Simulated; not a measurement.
# BaTiO3 (Amm2): scan of the energy under strain

A script is to give a scan of the energy under strain; the system is BaTiO3 (Amm2).

All numbers are computed with an electronic-structure code through its Python package. Level of theory: DFT PBEsol, plane waves, PAW.

## 1. The structure

The structure is orthorhombic, space group Amm2 (No. 38). Conventional cell: a = 3.986 Å, b = 5.674 Å, c = 5.690 Å, α = 90.00°, β = 90.00°, γ = 90.00°. Around Ba (site symmetry mm2) lie 12 O at 2.77 to 2.92 Å. Ti (site symmetry mm2) is surrounded by 6 O at 1.93 to 2.09 Å. O (site symmetry mm2) has 2 Ti at 2.00 Å and 4 Ba at 2.77 to 2.92 Å as nearest neighbours. O (site symmetry m) has 2 Ti at 1.93 to 2.09 Å as nearest neighbours.

No structure file is read: the coordinates are typed or built in the script.

## 2. The code

The input, strain_batio3.py:

```python
# -*- coding: utf-8 -*-
import dft as az
import matplotlib.pyplot as plt
import numpy as np

XC = "PBEsol"
OCCUPATIONS = "fermi_dirac"
SMEARING_WIDTH = 0.05
ECUT = 520
KGRID = (6, 6, 6)

VECTORS = np.array([
    [3.9855, 0.0, 0.0],
    [0.0, 2.8369, 2.84515],
    [0.0, -2.8369, 2.84515],
])
SITES = [
    ("Ba", [0.0, 0.0, 0.0]),
    ("Ti", [0.5, 0.5124, 0.5124]),
    ("O", [0.0, 0.4874, 0.4874]),
    ("O", [0.5, 0.50524, 0.99184]),
    ("O", [0.5, 0.99184, 0.50524]),
]


def make_crystal(cell):
    crystal = az.Crystal(lattice=az.Lattice.of(cell))
    for symbol, position in SITES:
        crystal = crystal.atom(symbol, position)
    return crystal

values = np.linspace(-0.02, 0.02, 7)
energies = []
for d in values:
    strain = d / 2 * (np.ones((3, 3)) - np.eye(3))
    cell = VECTORS @ (np.eye(3) + strain)
    calculation = make_crystal(cell).calculation()
    calculation = calculation.functional(XC)
    calculation = calculation.pseudopotentials("paw").occupations(OCCUPATIONS, width=SMEARING_WIDTH)
    calculation = calculation.basis(ECUT)
    calculation = calculation.kpoints(*KGRID).stress()
    summary = calculation.run().report
    energies.append(summary["free_energy_ev"] / len(SITES))
    s = summary["stress_gpa"]
    print(f"d = {d:+.4f}  stress xx yy zz xy (GPa, compression positive): {s[0][0]:8.3f} {s[1][1]:8.3f} {s[2][2]:8.3f} {s[0][1]:8.3f}")
energies = np.array(energies)

for value, e in zip(values, energies):
    print(f"strain {value:7.3f}   E - Emin = {1000 * (e - energies.min()):9.3f} meV/atom")
plt.figure(figsize=(4.5, 3))
plt.plot(values, 1000 * (energies - energies.min()), "o-")
plt.xlabel("strain")
plt.ylabel("meV/atom")
plt.tight_layout()
plt.savefig("strain.png", dpi=100)
curvature = 2 * np.polyfit(values, energies, 3)[1]
volume = abs(np.linalg.det(VECTORS)) / len(SITES)
print(f"d2E/dd2 over the volume: {curvature / volume * 160.21766:.1f} GPa")
```

## 3. The calls as engine input

The engine receives this input (first run):

```yaml
crystal:
  lattice:
    - [3.9855, -0.039855, -0.039855]
    - [-0.0568205, 2.8084485, 2.8167809999999998]
    - [-8.24999999999972e-05, -2.8653515, 2.873519]
  atoms:
    - { symbol: Ba, position: [0.0, 0.0, 0.0] }
    - { symbol: Ti, position: [0.5, 0.5124, 0.5124] }
    - { symbol: O, position: [0.0, 0.4874, 0.4874] }
    - { symbol: O, position: [0.5, 0.50524, 0.99184] }
    - { symbol: O, position: [0.5, 0.99184, 0.50524] }
basis:
  ecutwfc: 520.0
kpoints:
  mp_grid:
    grid: [6, 6, 6]
hamiltonian:
  xc: pbesol
  pseudopotentials:
    kind: paw
scf:
  occupations:
    method: fermi_dirac
    width: 0.05
output:
  stress: true
```

## 4. The run

Launch:

```console
python strain_batio3.py
```

Output:

```text
d = -0.0200  stress xx yy zz xy (GPa, compression positive):   -3.693   -3.489   -4.122    2.390
d = -0.0133  stress xx yy zz xy (GPa, compression positive):   -3.764   -3.590   -4.224    1.587
d = -0.0067  stress xx yy zz xy (GPa, compression positive):   -3.806   -3.649   -4.283    0.790
d = +0.0000  stress xx yy zz xy (GPa, compression positive):   -3.819   -3.669   -4.303    0.000
d = +0.0067  stress xx yy zz xy (GPa, compression positive):   -3.806   -3.649   -4.283   -0.785
d = +0.0133  stress xx yy zz xy (GPa, compression positive):   -3.768   -3.590   -4.224   -1.564
d = +0.0200  stress xx yy zz xy (GPa, compression positive):   -3.707   -3.490   -4.124   -2.339
strain  -0.020   E - Emin =     5.259 meV/atom
strain  -0.013   E - Emin =     2.325 meV/atom
strain  -0.007   E - Emin =     0.578 meV/atom
strain   0.000   E - Emin =     0.000 meV/atom
strain   0.007   E - Emin =     0.572 meV/atom
strain   0.013   E - Emin =     2.281 meV/atom
strain   0.020   E - Emin =     5.110 meV/atom
d2E/dd2 over the volume: 322.8 GPa
```

Run time: 1.8 min. Hardware: 1 thread of Arm Neoverse V2, shared host; peak memory 0.57 GiB.

## 5. What changed from run to run

The engine's inputs for some of the other runs:

Run 3, against run 1:

```diff
@@ -3,3 +3,3 @@
-    - [3.9855, -0.039855, -0.039855]
-    - [-0.0568205, 2.8084485, 2.8167809999999998]
-    - [-8.24999999999972e-05, -2.8653515, 2.873519]
+    - [3.9855, -0.013285, -0.013285]
+    - [-0.018940166666666664, 2.8274161666666666, 2.8356936666666663]
+    - [-2.7499999999999977e-05, -2.8463838333333333, 2.8546063333333334]
```

Run 4, against run 1:

```diff
@@ -3,3 +3,3 @@
-    - [3.9855, -0.039855, -0.039855]
-    - [-0.0568205, 2.8084485, 2.8167809999999998]
-    - [-8.24999999999972e-05, -2.8653515, 2.873519]
+    - [3.9855, 0.0, 0.0]
+    - [0.0, 2.8369, 2.84515]
+    - [0.0, -2.8369, 2.84515]
```

Run 7, against run 1:

```diff
@@ -3,3 +3,3 @@
-    - [3.9855, -0.039855, -0.039855]
-    - [-0.0568205, 2.8084485, 2.8167809999999998]
-    - [-8.24999999999972e-05, -2.8653515, 2.873519]
+    - [3.9855, 0.039855, 0.039855]
+    - [0.0568205, 2.8653515, 2.873519]
+    - [8.24999999999972e-05, -2.8084485, 2.8167809999999998]
```

## 6. The runs side by side

The 7 runs, in the order started:

| run | strain | energy from run 4 (meV/atom) | pressure (GPa) | SCF cycles | CPU time (s) |
| --- | --- | --- | --- | --- | --- |
| 1 | -0.020 | 5.26 | -3.77 | 6 | 16 |
| 2 | -0.013 | 2.33 | -3.86 | 6 | 16 |
| 3 | -0.007 | 0.58 | -3.91 | 6 | 16 |
| 4 | 0.000 | 0.00 | -3.93 | 6 | 7.2 |
| 5 | 0.007 | 0.57 | -3.91 | 6 | 16 |
| 6 | 0.013 | 2.28 | -3.86 | 6 | 16 |
| 7 | 0.020 | 5.11 | -3.77 | 6 | 16 |

## 7. What came out

| quantity | value |
| --- | --- |
| curvature under the strain | 322.8 GPa |
| runs compared | 7 |
| range of energy | 5.26 meV/atom |
| lowest point, strain | 0.000 |

Against the unstrained cell the energy per atom changes by +5.26 meV at one end of the scan and +5.11 meV at the other, and its second derivative over the volume is 322.8 GPa. Notes:
- No spin polarisation was allowed.
- The curvature belongs to this strain pattern and to the cell's stress; it equals a single elastic constant only for simple patterns.
- The ions keep their fractional positions (clamped ions).
